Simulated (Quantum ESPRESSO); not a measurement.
Crystal: TaRu.

```xyz
2
Lattice="1.6541 -2.3416 0.0000 1.6541 2.3416 0.0000 0.0000 0.0000 4.1624" Properties=species:S:1:pos:R:3 pbc="T T T"
Ta    1.6541    0.0000    2.0812
Ru    0.0000    0.0000    0.0000
```

The cell comes from a database or a generator and needn't be the stable form of this composition.

| Item | Value |
| --- | --- |
| Program | Quantum ESPRESSO 7.5 |
| Task | phonons |
| Functional | PBE |
| Potentials or basis | GBRV 1.5 PBE |
| Cutoff | 762 eV |
| Density cutoff | 6095 eV |
| k mesh | 8 × 8 × 6 |
| Occupations | gaussian, width 0.2 eV |
| Spin | no spin polarisation |
| Mixing beta | 0.5 |
| Most SCF iterations | 120 |
| SCF threshold | 4e-10 Ry |

The cell and the atoms were relaxed first, to 15.92 Å³/atom (a = 3.224 Å, b = 3.224 Å, c = 3.064 Å, α = 90.00°, β = 90.00°, γ = 90.58°), and the response was taken there.

```
CELL_PARAMETERS angstrom
2.26788 -2.29102 0.00000
2.26788 2.29102 0.00000
0.00000 0.00000 3.06441
ATOMIC_POSITIONS crystal
Ta 0.50000 0.50000 0.50000
Ru 0.00000 0.00000 0.00000
```

Q: Which optical modes does the crystal have at the zone centre, and which show in infrared and Raman spectra?

A: The optical modes are B1u + B3u + B2u. Infrared active: B1u + B3u + B2u. None is Raman active.

Optical modes at Γ, degenerate ones joined:
```csv
cm⁻¹,components,symmetry,active in
142,1,B1u,IR
149,1,B3u,IR
155,1,B2u,IR
```

Caveat: the mesh is thin for the phonons of a metal.

Run time: the PBE phonon run behind this needed 16 min of wall time on one thread of AMD EPYC 9R45 (Zen 5). The host was shared, so the time is rough.
